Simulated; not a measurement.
# InGaP2: where the electrons are, part 2 of 3

For InGaP2 at its listed geometry, this session asks how the density differs from that of free atoms, which states sit where, where a hole goes, where an added electron goes, how the density follows a moved atom, how expansion changes the bonding charge, how the functional moves the density and how charge passes between sublattices.

DFT PBE, scalar-relativistic, plane waves, PAW. Earlier steps stand in the parts before.

## (6) Adding 0.1 electron a cell

A uniform background keeps the cell neutral, and the atoms stay fixed.

The input, input.yaml:

```yaml
crystal:
  lattice:
    - [-2.0273717651, 3.511510903, 0.0]
    - [-4.0547435302, 0.0, 0.0]
    - [-2.0273717651, 1.1705036343, 6.6343427726]
  atoms:
    - { symbol: In, position: [0.499753, 0.499753, 0.500741] }
    - { symbol: Ga, position: [0.999781, 0.999781, 0.000657] }
    - { symbol: P, position: [0.880425, 0.880425, 0.358725] }
    - { symbol: P, position: [0.370042, 0.370042, 0.889874] }
total_charge: -0.1
basis:
  ecutwfc: 500
  fft_grid_basis: typed
kpoints:
  mp_grid: { grid: [12, 12, 10] }
hamiltonian:
  xc: pbe
  pseudopotentials: { kind: paw }
scf:
  occupations: { method: gaussian, width: 0.05 }
output:
  forces: true
  stress: true
  eigenvalues: true
  bader: true
  write_density: true
  volumetric_format: npy
```

Run with:

```
$ dft run input.yaml --threads 2 --pin off --max-ram 4096MiB --backend cpu --events-out ev --progress --plain --runs-dir out
```

What it wrote:

```text
Warning: crystal.symmetry: narrowed to the stabiliser of the k-point mesh — unitary ops 6 → 2; excluded 4 operations that carry a point of the 12×12×10 mesh (shift [0, 0, 0]) off the mesh (the run samples exactly the mesh kpoints.mp_grid names, as under crystal.symmetry.detect: false, and its converged state has the mesh's symmetry, not the crystal's; ε∞, the Born charges and the force constants of a linear response (`dielectric:` by the response, `phonons.method: dfpt`) are averaged over those of the crystal's operations that the state keeps within a tolerance, where `mesh_tensors`, `unaveraged_element` or `gamma_mean_max_change_ev_ang2` stands beside them; a row that `dielectric.field_direction` solves alone is averaged likewise, with nothing beside; a Γ-centred mesh of equal divisions is mapped onto itself by every operation and keeps the whole group, as does a half-shifted one under kpoints.further_shifts: images)
Warning: RAYON_NUM_THREADS=2 ignored (pool sized by the plan → 2); use --threads N
Engine: dft, aarch64-unknown-linux-gnu
Pseudopotentials: kind: paw
Pseudopotential: In, paw, valence charge 13, recommended cutoff 420 eV (normal), In.paw
Pseudopotential: Ga, paw, valence charge 13, recommended cutoff 420 eV (normal), Ga.paw
Pseudopotential: P, paw, valence charge 5, recommended cutoff 420 eV (normal), P.paw
Functional definition: PBE
  parameter kappa = 0.804
  parameter beta = 0.06672455060314922
  exchange = pbe_x(kappa = kappa, mu = beta*pi^2/3)
  correlation = pbe_c(beta = beta)
Crystal: 4 atoms, lattice volume = 94.462 Å³
Basis set: ecut = 500 eV, 2437 PW (Γ), exchange–correlation on 60×60×108 points (8 copies of the dense FFT grid, shifted against one another)
Bands: 23, of which v1, the nominal top of the filled ones, is band 18 counted from 1 (17 counted from 0)
Symmetry: 2 space group operations
k-points: 398 of 1440 (time reversal used)
Non-local potential: In, projectors of the file, l = 0: 2, l = 1: 2, l = 2: 2, l = 3: 2
Non-local potential: Ga, projectors of the file, l = 0: 2, l = 1: 2, l = 2: 3, l = 3: 1
Non-local potential: P, projectors of the file, l = 0: 2, l = 1: 2, l = 2: 2
PAW form: soft (Blöchl's): semilocal exchange-correlation on the pseudo side does not see the compensation charge
PAW one-centre angular grid: In, 590 points (default); XC on 64 Gauss nodes
PAW one-centre angular grid: Ga, 590 points (default); XC on 64 Gauss nodes
PAW one-centre angular grid: P, 110 points (default); XC on 64 Gauss nodes
Initial density: superposition of atomic densities (neutral atoms scaled as one to the charged cell's electrons: chi_scale 0, normalization atom), corrected by the library's trained network
Initial wavefunctions: pseudopotential atomic-orbital guess
Functional: x = pbe(κ = 0.804, μ = 0.2195149727645171), c = pbe(β = 0.06672455060314922)
SCF iter   1: F=—  HF=-10892.653158 eV  |F-HF|=—  |Δ(HF+E_count)|=         —  Δρ=7.49e-3  dr2=3.85e-2  ethr=1.77e-3  ⟨swp⟩=7.5  Hψ=47843  notcnv=0
preconditioner: auto → Kerker (q_TF=auto, 2.324 Å⁻¹)  [metal: Δε(μ)=0.032 eV  Ē_g=13.579 eV  σ=0.050 eV  W_gap=0.32  n_scr=22 (ndim 8)  ℏωp=23.0 eV  f_vac=0.020  D(μ)=0.39/eV (n_scr^D=0)]
SCF iter   2: F=—  HF=-10892.634420 eV  |F-HF|=—  |Δ(HF+E_count)|=   1.87e-2  Δρ=3.25e-3  dr2=1.12e-2  ethr=1.07e-4  ⟨swp⟩=2.1  Hψ=21203  notcnv=0  defer=329
SCF iter   3: F=—  HF=-10892.630372 eV  |F-HF|=—  |Δ(HF+E_count)|=   4.05e-3  Δρ=1.16e-3  dr2=2.18e-3  ethr=3.10e-5  ⟨swp⟩=2.0  Hψ=13571  notcnv=0  defer=329
SCF iter   4: F=—  HF=-10892.629933 eV  |F-HF|=—  |Δ(HF+E_count)|=   4.39e-4  Δρ=7.54e-4  dr2=7.28e-4  ethr=6.03e-6  ⟨swp⟩=2.2  Hψ=14202  notcnv=0  defer=329
SCF iter   5: F=—  HF=-10892.630151 eV  |F-HF|=—  |Δ(HF+E_count)|=   2.18e-4  Δρ=2.79e-4  dr2=1.20e-4  ethr=2.02e-6  ⟨swp⟩=2.0  Hψ=15768  notcnv=0  defer=329
SCF iter   6: F=—  HF=-10892.630196 eV  |F-HF|=—  |Δ(HF+E_count)|=   4.55e-5  Δρ=1.49e-4  dr2=2.74e-5  ethr=3.32e-7  ⟨swp⟩=2.0  Hψ=16104  notcnv=0  defer=329
SCF iter   7: F=—  HF=-10892.630195 eV  |F-HF|=—  |Δ(HF+E_count)|=   1.73e-6  Δρ=5.59e-5  dr2=6.35e-6  ethr=7.60e-8  ⟨swp⟩=2.0  Hψ=16164  notcnv=0  defer=329
SCF iter   8: F=—  HF=-10892.630195 eV  |F-HF|=—  |Δ(HF+E_count)|=   4.65e-8  Δρ=1.62e-5  dr2=1.20e-6  ethr=1.76e-8  ⟨swp⟩=2.2  Hψ=13489  notcnv=0  defer=329
SCF iter   9: F=—  HF=-10892.630195 eV  |F-HF|=—  |Δ(HF+E_count)|=   1.70e-7  Δρ=6.76e-6  dr2=1.23e-7  ethr=3.32e-9  ⟨swp⟩=2.6  Hψ=13115  notcnv=0  defer=329
SCF iter  10: F=-10892.630195 eV  HF=-10892.630195 eV  |F-HF|=8.08e-9  |Δ(HF+E_count)|=   2.18e-8  Δρ=2.04e-6  dr2=5.61e-9  ethr=2.77e-10  ⟨swp⟩=10.1  Hψ=43612  notcnv=0
SCF 1 converged in 10 iterations: F = -10892.630195 eV  dr2 = 5.61e-9
SCF converged after 10 iterations
Free energy (F): -10892.630195 eV
Harris-Foulkes:  -10892.630195 eV  (|F-HF|=8.08e-9)
Internal energy: -10892.629739 eV  (E = F + TS)
E sigma→0 (E₀):  -10892.629967 eV
Entropy (-TS):   -0.000456 eV (-0.114 meV/atom)
Fermi energy:    8.165958 eV
--- Per-component energies (eV) ---
  E_band       = -123.791178
  E_kinetic    = 498.927664
  E_local      = -3665.574777  (includes V_loc(G=0)·N_el)
  E_nonlocal   = 860.593143
  E_hartree    = 1596.472392
  E_xc         = -407.271722
  E_vxc        = -278.686276  (∫ρ·V_xc dr)
  E_paw        = -7283.856495  (= ΣΔE_a)
  E_vpaw       = -731.996308  (= ΣTr[D̂ρ^β])
  E_aug_tail   = -0.000031  (compensation charges beyond the density's cutoff)
  E_ewald      = -2491.919914
  E_smearing   = -0.000456  (= −TS)
  E_closure    = 0.000000  (closes the sum)
  E_deformation_potential = -1.273151  (in the stress; not in F)
  Σ components = -10892.630195   (vs F -10892.630195, Δ=0.00e0)
--- Forces (eV/Å), atoms counted from 1 ---
  atom   1  In    -0.00018112     0.00010457     0.13872383
  atom   2  Ga    -0.00046612     0.00026911    -0.12948981
  atom   3  P      0.00025610    -0.00014786    -0.02115068
  atom   4  P      0.00039100    -0.00022574     0.01190650
  max |Σ_I F_I| component: 1.02e-5 eV/Å
--- Stress (GPa, compression-positive) ---
        0.520312      -0.002785       0.000752
       -0.002785       0.517097      -0.000434
        0.000752      -0.000434       0.337707
  P = ⅓ Tr σ = 0.4584 GPa (4.584 kbar)
--- Band table (eV; the first three rows and the last of 398) ---
  k-point 0: bands = ["-7.9576", "-7.8953", "-7.8953", "-7.8378", "-7.8378", "-7.6138", "-7.5653", "-7.5653", "-7.4236", "-7.4236", "-5.1565", "-3.3695", "0.5586", "5.5053", "5.5053", "6.4698", "6.6147", "6.6147", "7.2187", "8.2042", "10.4730", "10.4731", "10.5092"]
  k-point 1: bands = ["-7.9572", "-7.8952", "-7.8952", "-7.8377", "-7.8377", "-7.6145", "-7.5654", "-7.5654", "-7.4237", "-7.4237", "-5.1281", "-3.4435", "0.6863", "5.5210", "5.5211", "6.0450", "6.5823", "6.5824", "7.4547", "8.3172", "10.5168", "10.5194", "10.5195"]
  k-point 2: bands = ["-7.9563", "-7.8950", "-7.8949", "-7.8375", "-7.8375", "-7.6163", "-7.5658", "-7.5658", "-7.4238", "-7.4238", "-5.0438", "-3.6379", "1.0409", "5.3140", "5.5664", "5.5665", "6.4948", "6.4948", "7.6603", "8.5883", "10.5938", "10.6414", "10.6415"]
  k-point 397: bands = ["-7.9580", "-7.9247", "-7.8730", "-7.8479", "-7.8301", "-7.7005", "-7.5195", "-7.5104", "-7.4536", "-7.4011", "-3.2082", "-3.0155", "0.7376", "1.2762", "3.6397", "3.7940", "4.5814", "4.9981", "8.6745", "9.4303", "10.9396", "11.1776", "12.4065"]
--- Bader charges: 4 sites ---
  site symbol  charge [e]  shift [e]
     0     In      0.8496     0.0035
     1     Ga      0.7964     0.0004
     2      P     -0.8954     0.0025
     3      P     -0.8505     0.0006
  estimated error of the sums over rays = 2.9e-4 e
```

Wall time 2.7 min (2 threads of Arm Neoverse N1, shared host); peak memory 1 GiB.

Change of density for each electron added.

Density after less before, for each carrier, in a lattice plane of the grid's cell (edges 4.05 and 7.04 Å, at 0.370 of the third edge), which holds P.

Ten even steps from ' ' (-2.07 × 10⁻³ per Å³) to '@' (53.05 × 10⁻³ per Å³):
```
....--****++**++::..::====--
::..::++--  ::++--....--==--
::....====  ..====....::----
::....::--------::......::::
::................  ....::::
::........................::
....::::::::::::::::::::....
....::::----::..::::--::::..
......::::::..    ..::--::..
........::::..      ::::::..
..........::::::::::::::....
..............::::::::......
............................
............................
............................
............................
............................
....::::::::::....::::::::..
....::==++==--....::------::
....--##@@@@**::....--====--
```
Columns run along the first of these edges and rows up along the second, over one cell in 14 and 20 even steps from the bottom left corner. Atoms in the plane (fractional): P at (0.37, 0.89).

Where does the doped charge go?

In space (atomic cells sized by Bader volumes, not orbital character) the change of density that the added electron brings, screening included, divides as P about 55 %, Ga about 25 % and In about 20 %; this need not match the band edge's orbital character. Outside the cores it is densest at the edge of the Ga core regions. There is almost no counter-flow of charge.

## (7) Moving In1 by 0.15 Å

The shift is (0.079, -0.002, 0.127) Å; all periodic copies of the atom move with it.

The input, input.yaml:

```yaml
crystal:
  lattice:
    - [-2.0273717651, 3.511510903, 0.0]
    - [-4.0547435302, 0.0, 0.0]
    - [-2.0273717651, 1.1705036343, 6.6343427726]
  atoms:
    - { symbol: In, position: [0.4928667372, 0.4740491948, 0.519933507] }
    - { symbol: Ga, position: [0.999781, 0.999781, 0.000657] }
    - { symbol: P, position: [0.880425, 0.880425, 0.358725] }
    - { symbol: P, position: [0.370042, 0.370042, 0.889874] }
basis:
  ecutwfc: 500
  fft_grid_basis: typed
kpoints:
  mp_grid: { grid: [12, 12, 10] }
hamiltonian:
  xc: pbe
  pseudopotentials: { kind: paw }
scf:
  occupations: { method: gaussian, width: 0.05 }
output:
  forces: true
  stress: true
  eigenvalues: true
  bader: true
  write_density: true
  volumetric_format: npy
```

Run with:

```
$ dft run input.yaml --threads 2 --pin off --max-ram 4096MiB --backend cpu --events-out ev --progress --plain --runs-dir out
```

What it wrote, shortened:

```text
Warning: RAYON_NUM_THREADS=2 ignored (pool sized by the plan → 2); use --threads N
[...]
[... 5 set-up lines as earlier in the session ...]
[...]
Crystal: 4 atoms, lattice volume = 94.462 Å³
[...]
--- Stress (GPa, compression-positive) ---
       -0.968370       0.712010      -0.684024
        0.712010      -1.020997      -0.077339
       -0.684024      -0.077339       2.258087
  P = ⅓ Tr σ = 0.0896 GPa (0.896 kbar)
--- Band table (eV; the first three rows and the last of 724) ---
[... band rows left out ...]
[...]
--- Bader charges: 4 sites ---
  site symbol  charge [e]  shift [e]
     0     In      0.8586     0.0032
     1     Ga      0.8472     0.0004
     2      P     -0.8875     0.0019
     3      P     -0.8184     0.0009
  estimated error of the sums over rays = 3.8e-4 e
```

It took 3.8 min on 2 threads of Arm Neoverse N1, shared host; peak memory 1.6 GiB.

Change of the density less the rigid motion of the neutral atom's own density.

About 0.11 e is rearranged in the cell. The largest gain outside the cores, 0.03 e/Å³, lies at the edge of the In core regions, and the largest loss, 0.03 e/Å³, at the edge of the In core regions.

The force on it changes by 1.50 eV/Å along the move, against it: a stiffness of about 10 eV/Å² for this sublattice shift.

(Part 2 of 3 ends here.)
